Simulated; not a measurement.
# CO on a PbS(100) slab cut from the Fm-3m phase: a line through an energy map, part 2 of 4

Aim: follow the energy of CO on a PbS(100) slab cut from the Fm-3m phase (16 atoms of substrate and one adsorbate in a 2 × 2 cell) along one coordinate, height of the CO axis above the plane of Pb9, with the other held at distance C17-O18 = 1.309 Å.

DFT PBE, scalar-relativistic, plane waves, PAW. Earlier steps stand in the parts before.

## 7. The run at (1.309 Å, 2.60 Å)

Contents of input.yaml:

```yaml
crystal:
  lattice:
    - [8.4980431765, 0.0, 0.0]
    - [0.0, 8.4980431765, 0.0]
    - [0.0, 0.0, 20.7166259994]
  atoms:
    - { symbol: Pb, position: [0.25, 0.25, 0.1930816341] }
    - { symbol: Pb, position: [0.25, 0.75, 0.1930816341] }
    - { symbol: Pb, position: [0.75, 0.25, 0.1930816341] }
    - { symbol: Pb, position: [0.75, 0.75, 0.1930816341] }
    - { symbol: S, position: [0.0, 0.0, 0.1930816341] }
    - { symbol: S, position: [0.0, 0.5, 0.1930816341] }
    - { symbol: S, position: [0.5, 0.0, 0.1930816341] }
    - { symbol: S, position: [0.5, 0.5, 0.1930816341] }
    - { symbol: Pb, position: [0.0, 0.0, 0.3242142808] }
    - { symbol: Pb, position: [0.0, 0.5, 0.3242142808] }
    - { symbol: Pb, position: [0.5, 0.0, 0.3242142808] }
    - { symbol: Pb, position: [0.5, 0.5, 0.3242142808] }
    - { symbol: S, position: [0.25, 0.25, 0.3230985962] }
    - { symbol: S, position: [0.25, 0.75, 0.3230985962] }
    - { symbol: S, position: [0.75, 0.25, 0.3230985962] }
    - { symbol: S, position: [0.75, 0.75, 0.3230985962] }
    - { symbol: C, position: [0.6729822694, 0.0, 0.449717343] }
    - { symbol: O, position: [0.8270177306, 0.0, 0.449717343] }
basis:
  ecutwfc: 420
kpoints:
  mp_grid: { grid: [3, 3, 1] }
hamiltonian:
  xc: pbe
scf:
  occupations: { method: gaussian, width: 0.05 }
output:
  forces: true
  eigenvalues: true
efield:
  axis: 3
  dipole_correction: true
  ramp_width: 0.04
```

Started as:

```bash
$ dft run input.yaml --threads 4 --pin off --max-ram 12288MiB --backend cpu --events-out ev --progress --plain --runs-dir out
```

Standard output:

```text
Warning: RAYON_NUM_THREADS=4 ignored (pool sized by the plan → 4); use --threads N
Engine: dft, aarch64-unknown-linux-gnu
Pseudopotentials: kind: paw
Pseudopotential: Pb, paw, valence charge 14, recommended cutoff 420 eV (normal), Pb.paw
Pseudopotential: S, paw, valence charge 6, recommended cutoff 420 eV (normal), S.paw
Pseudopotential: C, paw, valence charge 4, recommended cutoff 420 eV (normal), C.paw
Pseudopotential: O, paw, valence charge 6, recommended cutoff 420 eV (normal), O.paw
Functional definition: PBE
  parameter kappa = 0.804
  parameter beta = 0.06672455060314922
  exchange = pbe_x(kappa = kappa, mu = beta*pi^2/3)
  correlation = pbe_c(beta = beta)
Crystal: 18 atoms, lattice volume = 1496.087 Å³
Basis set: ecut = 420 eV, 29165 PW (Γ), exchange–correlation on 120×120×288 points (8 copies of the dense FFT grid, shifted against one another)
Bands: 103, of which v1, the nominal top of the filled ones, is band 85 counted from 1 (84 counted from 0)
Symmetry: 2 space group operations
Space group: Pm (ITA 6), of the structure as read, at distance tolerance 1.1e-4 Å
k-points: 4 of 9 (time reversal used)
Non-local potential: Pb, projectors of the file, l = 0: 2, l = 1: 2, l = 2: 2, l = 3: 2
Non-local potential: S, projectors of the file, l = 0: 2, l = 1: 2, l = 2: 2
Non-local potential: C, projectors of the file, l = 0: 2, l = 1: 2, l = 2: 1
Non-local potential: O, projectors of the file, l = 0: 2, l = 1: 2, l = 2: 1
PAW form: soft (Blöchl's): semilocal exchange-correlation on the pseudo side does not see the compensation charge
PAW one-centre angular grid: Pb, 590 points (default); XC on 64 Gauss nodes
PAW one-centre angular grid: S, 110 points (default); XC on 64 Gauss nodes
PAW one-centre angular grid: C, 110 points (default); XC on 64 Gauss nodes
PAW one-centre angular grid: O, 110 points (default); XC on 64 Gauss nodes
Initial density: superposition of atomic densities (neutral atoms: chi_scale 0, normalization atom), corrected by the library's trained network
Initial wavefunctions: pseudopotential atomic-orbital guess
Functional: x = pbe(κ = 0.804, μ = 0.2195149727645171), c = pbe(β = 0.06672455060314922)
SCF iter   1: F=—  HF=-103291.173292 eV  |F-HF|=—  |Δ(HF+E_count)|=         —  Δρ=2.56e-3  dr2=5.09e-1  ethr=1.77e-3  p=-0.284 e·Å  D=-3.44e-2 V/Å  ΔV_dip=0.71 eV  dr2_dipole=6.49e-2  V_vac-E_F(+/−)=4.78/4.07 eV  ⟨swp⟩=7.0  Hψ=1871  notcnv=0  defer=4
efield: sawtooth ramp at fractional position 0.8014 (placed from the atoms, in the widest stretch of the axis that holds none; the zero of the levels goes with the place), width 0.0400; the density the first Hamiltonian is built on has a dipole p = -0.284 e·Å; the dipole correction subtracts the counter field D = -3.44e-2 V/Å, which shifts the + side's vacuum level by +0.71 eV against the − side's; the planar-averaged density in the ramp window peaks in size at 1.9e-5 e/Å³
preconditioner: auto → Resta (q_TF=auto, 1.899 Å⁻¹)  ε∞=1.8  [insulator: Δε(μ)=1.886 eV  Ē_g=13.603 eV  σ=0.050 eV  W_gap=1.00  n_scr=184 (ndim 8)  ℏωp=12.5 eV  f_vac=0.649  D(μ)=0.00/eV (n_scr^D=0)  ε∞_Penn≈1.8  vacuum switching on, ρ_ref=1.3e-2 e/Å³]
SCF iter   2: F=—  HF=-103291.059588 eV  |F-HF|=—  |Δ(HF+E_count)|=   1.14e-1  Δρ=2.43e-3  dr2=3.47e-1  ethr=2.99e-4  p=0.051 e·Å  D=6.21e-3 V/Å  ΔV_dip=-0.13 eV  dr2_dipole=8.19e-2  V_vac-E_F(+/−)=4.22/4.35 eV  ⟨swp⟩=3.5  Hψ=866  notcnv=0  defer=48
SCF iter   3: F=—  HF=-103291.023786 eV  |F-HF|=—  |Δ(HF+E_count)|=   3.58e-2  Δρ=1.02e-3  dr2=9.85e-2  ethr=2.04e-4  p=-0.147 e·Å  D=-1.78e-2 V/Å  ΔV_dip=0.37 eV  dr2_dipole=3.09e-2  V_vac-E_F(+/−)=4.40/4.03 eV  ⟨swp⟩=3.0  Hψ=624  notcnv=0  defer=48
SCF iter   4: F=—  HF=-103291.007658 eV  |F-HF|=—  |Δ(HF+E_count)|=   1.61e-2  Δρ=4.13e-4  dr2=9.09e-3  ethr=5.79e-5  p=-0.072 e·Å  D=-8.72e-3 V/Å  ΔV_dip=0.18 eV  dr2_dipole=1.50e-3  V_vac-E_F(+/−)=4.30/4.12 eV  ⟨swp⟩=2.0  Hψ=475  notcnv=0  defer=48
SCF iter   5: F=—  HF=-103291.005910 eV  |F-HF|=—  |Δ(HF+E_count)|=   1.75e-3  Δρ=1.96e-4  dr2=9.10e-4  ethr=5.34e-6  p=-0.046 e·Å  D=-5.60e-3 V/Å  ΔV_dip=0.12 eV  dr2_dipole=9.06e-5  V_vac-E_F(+/−)=4.22/4.11 eV  ⟨swp⟩=2.0  Hψ=613  notcnv=0  defer=48
SCF iter   6: F=—  HF=-103291.006023 eV  |F-HF|=—  |Δ(HF+E_count)|=   1.13e-4  Δρ=1.71e-4  dr2=4.74e-4  ethr=5.35e-7  p=-0.038 e·Å  D=-4.60e-3 V/Å  ΔV_dip=0.10 eV  dr2_dipole=4.82e-6  V_vac-E_F(+/−)=4.20/4.10 eV  ⟨swp⟩=2.0  Hψ=704  notcnv=0  defer=48
SCF iter   7: F=—  HF=-103291.005980 eV  |F-HF|=—  |Δ(HF+E_count)|=   4.26e-5  Δρ=4.02e-5  dr2=2.01e-5  ethr=2.79e-7  p=-0.039 e·Å  D=-4.72e-3 V/Å  ΔV_dip=0.10 eV  dr2_dipole=1.35e-7  V_vac-E_F(+/−)=4.20/4.10 eV  ⟨swp⟩=2.0  Hψ=617  notcnv=0  defer=48
SCF iter   8: F=—  HF=-103291.006583 eV  |F-HF|=—  |Δ(HF+E_count)|=   6.03e-4  Δρ=1.63e-5  dr2=6.55e-6  ethr=1.19e-8  p=-0.039 e·Å  D=-4.71e-3 V/Å  ΔV_dip=0.10 eV  dr2_dipole=7.75e-8  V_vac-E_F(+/−)=4.20/4.10 eV  ⟨swp⟩=2.0  Hψ=704  notcnv=0  defer=48
SCF iter   9: F=—  HF=-103291.006584 eV  |F-HF|=—  |Δ(HF+E_count)|=   6.00e-7  Δρ=4.49e-6  dr2=2.92e-7  ethr=3.85e-9  p=-0.039 e·Å  D=-4.74e-3 V/Å  ΔV_dip=0.10 eV  dr2_dipole=6.54e-9  V_vac-E_F(+/−)=4.20/4.10 eV  ⟨swp⟩=2.0  Hψ=508  notcnv=0  defer=48
SCF iter  10: F=-103291.006584 eV  HF=-103291.006584 eV  |F-HF|=7.14e-8  |Δ(HF+E_count)|=   3.02e-7  Δρ=1.94e-6  dr2=4.18e-8  ethr=5.88e-11  p=-0.039 e·Å  D=-4.75e-3 V/Å  ΔV_dip=0.10 eV  dr2_dipole=7.94e-11  V_vac-E_F(+/−)=4.20/4.10 eV  ⟨swp⟩=15.2  Hψ=2293  notcnv=0
SCF 1 converged in 10 iterations: F = -103291.006584 eV  dr2 = 4.18e-8
SCF converged after 10 iterations
Free energy (F): -103291.006584 eV
Harris-Foulkes:  -103291.006584 eV  (|F-HF|=7.14e-8)
Internal energy: -103291.006584 eV  (E = F + TS)
E sigma→0 (E₀):  -103291.006584 eV
Fermi energy:    -0.544680 eV
Dipole field:    D = -0.004750 V/Å  (p = -0.039275 e·Å, saw-weighted, corrected)
Work function:   Φ+ = 4.1956 eV   Φ− = 4.0972 eV
Levels:          The Fermi level and band energies are counted from a zero that moves with the ramp; work functions are not
--- Per-component energies (eV) ---
  E_band       = -1964.729681
  E_kinetic    = 3389.503352
  E_local      = -76580.857918  (includes V_loc(G=0)·N_el)
  E_nonlocal   = 3104.253623
  E_hartree    = 36378.111655
  E_xc         = -2658.339212
  E_vxc        = -1901.700043  (∫ρ·V_xc dr)
  E_paw        = -88287.145110  (= ΣΔE_a)
  E_vpaw       = -2731.287882  (= ΣTr[D̂ρ^β])
  E_aug_tail   = 0.002715  (compensation charges beyond the density's cutoff)
  E_efield     = 0.000093  (sawtooth field / dipole correction)
  E_vefield    = -0.864240  (∫n·V_field dr)
  E_ewald      = 21363.464218
  E_smearing   = -0.000000  (= −TS)
  E_closure    = -0.000000  (closes the sum)
  Σ components = -103291.006584   (vs F -103291.006584, Δ=0.00e0)
--- Forces (eV/Å), atoms counted from 1 ---
  atom   1  Pb    -0.01183298    -0.00434319    -0.17717454
  atom   2  Pb    -0.01183298     0.00434319    -0.17717454
  atom   3  Pb     0.01118519    -0.01348076    -0.17741081
  atom   4  Pb     0.01118519     0.01348076    -0.17741081
  atom   5  S     -0.02550148     0.00000000     0.08439753
  atom   6  S      0.00294220     0.00000000     0.18306314
  atom   7  S      0.02125886     0.00000000     0.13726948
  atom   8  S     -0.00335499     0.00000000     0.17897302
  atom   9  Pb     0.05251742     0.00000000    -0.02059462
  atom  10  Pb    -0.00137788     0.00000000     0.01484694
  atom  11  Pb    -0.08320322     0.00000000    -0.04558030
  atom  12  Pb    -0.00036254     0.00000000     0.00581251
  atom  13  S      0.03075527    -0.00697978    -0.00470834
  atom  14  S      0.03075527     0.00697978    -0.00470834
  atom  15  S     -0.01675825     0.04774567    -0.10851776
  atom  16  S     -0.01675825    -0.04774567    -0.10851776
  atom  17  C     10.18064586     0.00000000     0.08333501
  atom  18  O    -10.17025986     0.00000000     0.31407600
  max |Σ_I F_I| component: 2.42e-5 eV/Å
--- Band table (eV) ---
  k-point 0: bands = ["-23.1097", "-17.4619", "-17.4616", "-17.4285", "-17.4054", "-17.3815", "-17.3790", "-17.3753", "-17.3635", "-17.3600", "-17.3530", "-17.3515", "-17.3506", "-17.3446", "-17.3429", "-17.3426", "-17.3333", "-17.3328", "-17.3263", "-17.3263", "-17.3245", "-17.3125", "-17.3106", "-17.3105", "-17.3018", "-17.2948", "-17.2897", "-17.2813", "-17.2811", "-17.2786", "-17.2777", "-17.2741", "-17.2727", "-17.2702", "-17.2678", "-17.2629", "-17.2602", "-17.2574", "-17.2544", "-17.2514", "-17.2493", "-13.7704", "-12.7526", "-12.7510", "-12.6998", "-12.6701", "-12.4050", "-12.3302", "-12.2610", "-10.6117", "-8.9124", "-8.8012", "-8.7887", "-8.7869", "-8.0713", "-7.9842", "-7.9631", "-6.9550", "-6.6883", "-6.6775", "-5.7371", "-5.2505", "-5.2104", "-4.0326", "-3.9234", "-3.8772", "-3.6262", "-3.6234", "-2.9787", "-2.9767", "-2.9354", "-2.8536", "-2.6128", "-2.6093", "-2.5923", "-2.5723", "-2.2625", "-2.2465", "-2.1903", "-2.1900", "-1.6218", "-1.2838", "-1.2326", "-1.1746", "-1.1735", "0.0840", "0.1931", "0.7006", "0.7031", "0.7157", "0.7511", "1.2773", "1.7758", "1.7981", "1.8040", "1.8115", "2.2300", "2.2551", "2.3205", "2.4763", "2.9777", "3.1107", "3.2394"]
  k-point 1: bands = ["-23.1097", "-17.4479", "-17.4425", "-17.4210", "-17.4130", "-17.4012", "-17.3866", "-17.3708", "-17.3629", "-17.3602", "-17.3558", "-17.3548", "-17.3512", "-17.3475", "-17.3380", "-17.3372", "-17.3337", "-17.3304", "-17.3280", "-17.3248", "-17.3176", "-17.3137", "-17.3086", "-17.3056", "-17.3003", "-17.2969", "-17.2957", "-17.2896", "-17.2844", "-17.2797", "-17.2757", "-17.2749", "-17.2709", "-17.2698", "-17.2680", "-17.2627", "-17.2617", "-17.2589", "-17.2569", "-17.2542", "-17.2528", "-13.6240", "-13.2232", "-12.6533", "-12.5859", "-12.4428", "-12.4040", "-12.3820", "-12.3643", "-10.6109", "-8.8979", "-8.6529", "-8.6316", "-8.4017", "-8.2587", "-8.2356", "-8.1843", "-7.3558", "-6.7117", "-6.6731", "-5.7350", "-4.6760", "-4.6616", "-3.9181", "-3.5138", "-3.4177", "-3.4114", "-3.4042", "-3.3968", "-3.3574", "-3.2908", "-2.8613", "-2.8412", "-2.8283", "-2.6987", "-2.5985", "-2.5940", "-2.4539", "-2.1617", "-2.1410", "-1.9443", "-1.8768", "-1.7990", "-1.6819", "-1.2925", "0.0951", "0.2188", "1.0301", "1.2487", "1.4259", "1.4971", "1.6583", "2.1021", "2.1471", "2.4805", "2.5073", "2.5380", "2.6628", "2.6899", "2.8880", "3.0277", "3.0481", "3.0785"]
  k-point 2: bands = ["-23.1097", "-17.4483", "-17.4429", "-17.4183", "-17.4157", "-17.3998", "-17.3859", "-17.3722", "-17.3623", "-17.3595", "-17.3573", "-17.3550", "-17.3494", "-17.3488", "-17.3380", "-17.3357", "-17.3338", "-17.3322", "-17.3289", "-17.3226", "-17.3187", "-17.3141", "-17.3082", "-17.3056", "-17.3014", "-17.2968", "-17.2951", "-17.2889", "-17.2837", "-17.2813", "-17.2759", "-17.2735", "-17.2710", "-17.2701", "-17.2679", "-17.2648", "-17.2601", "-17.2579", "-17.2579", "-17.2559", "-17.2509", "-13.6242", "-13.2236", "-12.6520", "-12.5863", "-12.4422", "-12.4044", "-12.3828", "-12.3642", "-10.6075", "-8.8617", "-8.7307", "-8.6315", "-8.3873", "-8.2790", "-8.2356", "-8.1532", "-7.3295", "-6.7073", "-6.6784", "-5.7283", "-4.6918", "-4.6632", "-3.9262", "-3.5347", "-3.4402", "-3.4089", "-3.4016", "-3.3985", "-3.3739", "-3.2839", "-2.8600", "-2.8386", "-2.7872", "-2.6910", "-2.6044", "-2.5779", "-2.4514", "-2.1546", "-2.1398", "-1.9388", "-1.8829", "-1.8172", "-1.6847", "-1.2894", "0.0874", "0.2211", "1.0595", "1.2881", "1.4352", "1.4557", "1.6014", "2.0871", "2.1370", "2.5143", "2.5435", "2.5437", "2.6973", "2.6991", "2.7881", "3.0165", "3.0524", "3.1528"]
  k-point 3: bands = ["-23.1097", "-17.4417", "-17.4286", "-17.4246", "-17.4100", "-17.3944", "-17.3910", "-17.3679", "-17.3641", "-17.3612", "-17.3581", "-17.3544", "-17.3492", "-17.3477", "-17.3463", "-17.3364", "-17.3356", "-17.3318", "-17.3240", "-17.3209", "-17.3141", "-17.3121", "-17.3107", "-17.3041", "-17.3032", "-17.2958", "-17.2947", "-17.2889", "-17.2868", "-17.2801", "-17.2795", "-17.2778", "-17.2739", "-17.2710", "-17.2691", "-17.2655", "-17.2645", "-17.2619", "-17.2592", "-17.2549", "-17.2527", "-13.4784", "-13.0953", "-13.0807", "-12.7511", "-12.3599", "-12.3433", "-12.3366", "-12.2802", "-10.6068", "-8.7980", "-8.7245", "-8.5343", "-8.4747", "-8.1544", "-8.1179", "-8.0991", "-7.5616", "-6.7149", "-6.6764", "-5.7284", "-4.8947", "-4.1077", "-4.0990", "-4.0799", "-3.7949", "-3.6419", "-3.6125", "-3.4615", "-3.3647", "-2.9670", "-2.9575", "-2.9395", "-2.8981", "-2.6332", "-2.4160", "-2.3735", "-2.3556", "-2.0715", "-1.9203", "-1.9049", "-1.6134", "-1.5412", "-1.3562", "-1.3456", "0.0911", "0.2041", "1.0775", "1.1552", "1.3796", "1.5349", "1.5807", "1.6745", "1.8149", "2.0285", "2.1374", "2.4959", "2.7685", "2.8197", "2.8309", "2.9915", "3.1478", "3.3013"]
```

Run time: 24 s. Hardware: 4 threads of Arm Neoverse V1, shared host; peak memory 2.9 GiB.

Read from this run: gap on the mesh 1.26 eV; ionisation potential 4.82 eV (top face), 4.73 eV (bottom face); electron affinity 3.57 eV (top face), 3.47 eV (bottom face); dipole along +c -0.039 e·Å per cell.

(Continued in part 3 of 4.)
